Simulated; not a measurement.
# Li: response to strain

Li is deformed so: equal xy, yz and zx engineering shear strains of -2 %. What stress and forces result, by LAPW, PAW and all-electron datasets made for the crystal?

Computed with an electronic-structure code (DFT PBEsol, scalar-relativistic, unless a step's input says otherwise).

**1. The structure to begin with**

The structure is hexagonal, space group P6_3/mmc (No. 194). The conventional cell has a = 3.111 Å, b = 3.111 Å, c = 5.093 Å, α = 90.00°, β = 90.00°, γ = 120.00°. Li (site symmetry -6m2) has 12 Li at 3.11 to 3.12 Å as nearest neighbours.

Structure file:

```
Li
1.0
     3.11100    0.00000    0.00000
    -1.55550    2.69421    0.00000
     0.00000    0.00000    5.09300
Li
2
Direct
  0.33333 0.66667 0.25000
  0.66667 0.33333 0.75000
```

Atoms are numbered in the order of the input: Li1, Li2.

**2. After the deformation**

Space group P6_3/mmc before, P-1 after.

**3. All-electron LAPW**

Contents of input.yaml:

```yaml
crystal:
  lattice:
    - [3.1110021516, -0.0311100215, -0.0311100215]
    - [-1.5824431447, 2.7097619053, -0.0113870582]
    - [-0.05093, -0.05093, 5.093]
  atoms:
    - { symbol: Li, position: [0.3333333333, 0.6666666667, 0.25] }
    - { symbol: Li, position: [0.6666666667, 0.3333333333, 0.75] }
kpoints:
  mp_grid: { grid: [15, 15, 8] }
  band_path:
    path:
      - [0.0, 0.0, 0.0]
      - [0.0, 0.0, 0.5]
      - [-0.5, 0.5, 0.0]
      - [0.0, 0.0, 0.0]
      - [0.0, -0.5, 0.0]
      - [-0.5, 0.0, 0.5]
      - [0.0, 0.0, 0.0]
      - [-0.5, 0.0, 0.0]
      - [0.0, -0.5, 0.5]
    npoints: 5
scf:
  occupations: { method: fermi_dirac, width: 0.08 }
hamiltonian:
  xc: pbesol
  pseudopotentials: { kind: all_electron, lapw: { basis_error: 0.0005 } }
output:
  forces: true
  stress: true
  eigenvalues: true
```

Command:

```bash
dft run input.yaml --threads 1 --pin off --max-ram 3072MiB --backend cpu --events-out ev --progress --plain --runs-dir out
```

Output (excerpt; [...] marks lines left out):

```text
LAPW: plane waves up to 4.451 Å⁻¹, error target 5.0e-4 eV per atom; small_component_spin mean_spin; Li in spheres of 1.534 Å, 3 of its electrons in bands, Dirac shells []
[...]
Pseudopotentials: kind: all_electron
Pseudopotential: Li, LAPW, valence charge 3, Koelling and Harmon's equation, gaussian nucleus
Functional definition: PBEsol
[...]
Crystal: 2 atoms, lattice volume = 42.675 Å³
Basis set: ecut = 75.46854951194192 eV, 67 PW (Γ), exchange–correlation at level 2
Bands: 7, of which v1, the nominal top of the filled ones, is band 3 counted from 1 (2 counted from 0)
Symmetry: 2 space group operations
Space group: P-1 (ITA 2), of the structure as read, at distance tolerance 3.5e-5 Å
k-points: 901 of 1800
[...]
SCF iter   1: F=—  HF=-406.007297 eV  |F-HF|=—  |Δ(HF+E_count)|=         —  Δρ=1.64e-3  dr2=1.30e-3  ethr=2.21e-5  ⟨swp⟩=4.3  Hψ=56657  notcnv=0
[...]
SCF iter   4: F=-406.005062 eV  HF=-406.005062 eV  |F-HF|=5.41e-9  |Δ(HF+E_count)|=   3.31e-6  Δρ=5.68e-6  dr2=2.37e-8  ethr=2.48e-7  ⟨swp⟩=2.0  Hψ=21430  notcnv=0
[...]
the search or the solves at the SCF's close seem to have found levels that the self-consistency loop had missed (the run counts 1). By its estimate they hold under 1e-12 electrons; where the run keeps them, the occupations were computed again with them
NSCF: frozen V_eff on 41 k-points
SCF converged after 4 iterations
Free energy (F): -406.005062 eV
[...]
E sigma→0 (E₀):  -405.994291 eV
Entropy (-TS):   -0.021541 eV (-10.771 meV/atom)
Fermi energy:    0.751684 eV
[...]
--- Forces (eV/Å), atoms counted from 1 ---
  atom   1  Li     0.00837456    -0.00010555     0.00066962
  atom   2  Li    -0.00837456     0.00010555    -0.00066962
[...]
--- Stress (GPa, compression-positive) ---
       -0.676033       0.121338       0.114872
        0.121338      -0.665309       0.112164
        0.114872       0.112164      -0.664310
  P = ⅓ Tr σ = -0.6686 GPa (-6.686 kbar)
--- Band table (eV; the first three rows and the last of 901) ---
  k-point 0: bands = ["-45.2927", "-45.2774", "-2.7427", "0.7480", "3.4908", "12.6924", "12.9855"]
[...]
```

Wall time 18 s (1 thread of Arm Neoverse V1, shared host); peak memory 0.4 GiB.

This run gives: pressure -0.67 GPa; no gap; largest force 0.008 eV/Å.

**4. PAW on the default files**

Contents of input.yaml:

```yaml
crystal:
  lattice:
    - [3.1110021516, -0.0311100215, -0.0311100215]
    - [-1.5824431447, 2.7097619053, -0.0113870582]
    - [-0.05093, -0.05093, 5.093]
  atoms:
    - { symbol: Li, position: [0.3333333333, 0.6666666667, 0.25] }
    - { symbol: Li, position: [0.6666666667, 0.3333333333, 0.75] }
kpoints:
  mp_grid: { grid: [15, 15, 8] }
scf:
  occupations: { method: fermi_dirac, width: 0.08 }
hamiltonian:
  xc: pbesol
  pseudopotentials: { kind: paw }
output:
  forces: true
  stress: true
  eigenvalues: true
  efg: { contact_densities: true }
```

Command:

```bash
dft run input.yaml --threads 1 --pin off --max-ram 3072MiB --backend cpu --events-out ev --progress --plain --runs-dir out
```

Output (excerpt; [...] marks lines left out):

```text
[...]
Pseudopotentials: kind: paw
Pseudopotential: Li, paw, valence charge 3, recommended cutoff 420 eV (normal)
[... 1 set-up line as earlier in the session ...]
[...]
Crystal: 2 atoms, lattice volume = 42.675 Å³
Basis set: ecut = 420 eV, 825 PW (Γ), exchange–correlation on 48×48×72 points (8 copies of the dense FFT grid, shifted against one another)
Bands: 7, of which v1, the nominal top of the filled ones, is band 3 counted from 1 (2 counted from 0)
[... 2 set-up lines as earlier in the session ...]
k-points: 901 of 1800
[...]
SCF iter   1: F=—  HF=-406.003439 eV  |F-HF|=—  |Δ(HF+E_count)|=         —  Δρ=1.47e-3  dr2=3.26e-4  ethr=1.77e-3  ⟨swp⟩=4.0  Hψ=42741  notcnv=0
[...]
Entropy (-TS):   -0.021542 eV (-10.771 meV/atom)
Fermi energy:    0.860566 eV
[...]
--- Forces (eV/Å), atoms counted from 1 ---
  atom   1  Li     0.00838653    -0.00010408     0.00073605
  atom   2  Li    -0.00838653     0.00010408    -0.00073605
[...]
--- Stress (GPa, compression-positive) ---
       -0.676275       0.121502       0.115028
        0.121502      -0.665549       0.112325
        0.115028       0.112325      -0.664217
  P = ⅓ Tr σ = -0.6687 GPa (-6.687 kbar)
--- PAW observables at the nuclei: V_zz in 10²¹ V/m², potentials from the cell's mean, atoms counted from 1 ---
  atom   1  Li V_zz =    +0.006218   η = 0.3749   by run symmetry: allowed
            electrostatic potential = -160.637552 V   contact ρ = 93.249884 e/Å³
  atom   2  Li V_zz =    +0.006218   η = 0.3749   by run symmetry: allowed
            electrostatic potential = -160.637552 V   contact ρ = 93.249884 e/Å³
--- Band table (eV; the first three rows and the last of 901) ---
  k-point 0: bands = ["-45.1648", "-45.1494", "-2.6350", "0.8567", "3.6011", "12.7986", "13.0917"]
[...]
```

It took 14 s on 1 thread of Arm Neoverse V1, shared host; peak memory 0.56 GiB.

Read from it: pressure -0.67 GPa; no gap; largest force 0.008 eV/Å.

**5. Datasets made for this crystal**

input.yaml: that of step 4 with these lines changed.

```diff
@@ -14,3 +14,3 @@
   xc: pbesol
-  pseudopotentials: { kind: paw }
+  pseudopotentials: { kind: all_electron, datasets: crystal }
 output:
```

Command:

```bash
dft run input.yaml --threads 1 --pin off --max-ram 3072MiB --backend cpu --events-out ev --progress --plain --runs-dir out
```

Output (excerpt; [...] marks lines left out):

```text
[...]
[... 1 set-up line as earlier in the session ...]
Pseudopotential: Li, paw, valence charge 1, recommended cutoff 100 eV (normal), Koelling and Harmon's equation, gaussian nucleus
[... 1 set-up line as earlier in the session ...]
[...]
Crystal: 2 atoms, lattice volume = 42.675 Å³
Basis set: ecut = 100 eV, 99 PW (Γ), exchange–correlation on 24×24×36 points (8 copies of the dense FFT grid, shifted against one another)
Bands: 5, of which v1, the nominal top of the filled ones, is band 1 counted from 1 (0 counted from 0)
[... 2 set-up lines as earlier in the session ...]
k-points: 901 of 1800
[...]
SCF iter   1: F=—  HF=-405.968014 eV  |F-HF|=—  |Δ(HF+E_count)|=         —  Δρ=2.77e-3  dr2=4.27e-3  ethr=2.10e-4  ⟨swp⟩=5.0  Hψ=34924  notcnv=0
[...]
Fermi energy:    0.751686 eV
[...]
  The terms above E_closure are by the made datasets' own strengths, without shells solved beside the bands.
--- Forces (eV/Å), atoms counted from 1 ---
  atom   1  Li     0.00837984    -0.00010333     0.00077787
  atom   2  Li    -0.00837984     0.00010333    -0.00077787
[...]
--- Stress (GPa, compression-positive) ---
       -0.677562       0.121413       0.114967
        0.121413      -0.666850       0.112263
        0.114967       0.112263      -0.665698
  P = ⅓ Tr σ = -0.6700 GPa (-6.700 kbar)
--- PAW observables at the nuclei: V_zz in 10²¹ V/m², potentials from the cell's mean, atoms counted from 1 ---
  atom   1  Li V_zz =    +0.005178   η = 0.5125   by run symmetry: allowed
            electrostatic potential = -160.413742 V   contact ρ = 93.255721 e/Å³
  atom   2  Li V_zz =    +0.005178   η = 0.5125   by run symmetry: allowed
            electrostatic potential = -160.413742 V   contact ρ = 93.255721 e/Å³
--- Band table (eV; the first three rows and the last of 901) ---
  k-point 0: bands = ["-2.7427", "0.7480", "3.4908"]
[...]
```

Run time: 13 s. Hardware: 1 thread of Arm Neoverse V1, shared host; peak memory 0.39 GiB.

This run gives: pressure -0.67 GPa; largest force 0.008 eV/Å.

**6. Side by side**

Stress (GPa, compression positive):

```csv
method,xx,yy,zz,yz,xz,xy
LAPW,-0.68,-0.67,-0.66,0.11,0.11,0.12
PAW,-0.68,-0.67,-0.66,0.11,0.12,0.12
crystal datasets,-0.68,-0.67,-0.67,0.11,0.11,0.12
```

Forces (eV/Å):

```csv
atom,LAPW x,LAPW y,LAPW z,PAW x,PAW y,PAW z,crystal datasets x,crystal datasets y,crystal datasets z
Li1,0.008,0.000,0.001,0.008,0.000,0.001,0.008,0.000,0.001
Li2,-0.008,0.000,-0.001,-0.008,0.000,-0.001,-0.008,0.000,-0.001
```

| method | pressure (GPa) | largest force (eV/Å) | Vzz Li1 (10²¹ V/m²) | SCF cycles, all passes |
| --- | --- | --- | --- | --- |
| LAPW | -0.67 | 0.008 | – | 4 |
| PAW | -0.67 | 0.008 | 0.01 | 6 |
| crystal datasets | -0.67 | 0.008 | 0.01 | 5 |

**7. What came out**

```
                                 quantity                                              value
                                 pressure  LAPW -0.67, PAW -0.67, crystal datasets -0.67 GPa
largest shear or deviatoric stress (LAPW)                                           0.12 GPa
```

The largest part of the stress beyond the pressure is 0.12 GPa in size, in the xy component; the atoms are carried along and not relaxed. No run of the undeformed cell stands beside it, so the pressure holds what the given cell had before the change. PAW: stress within 0.01 GPa of LAPW. Crystal datasets: stress within 0.01 GPa of LAPW.
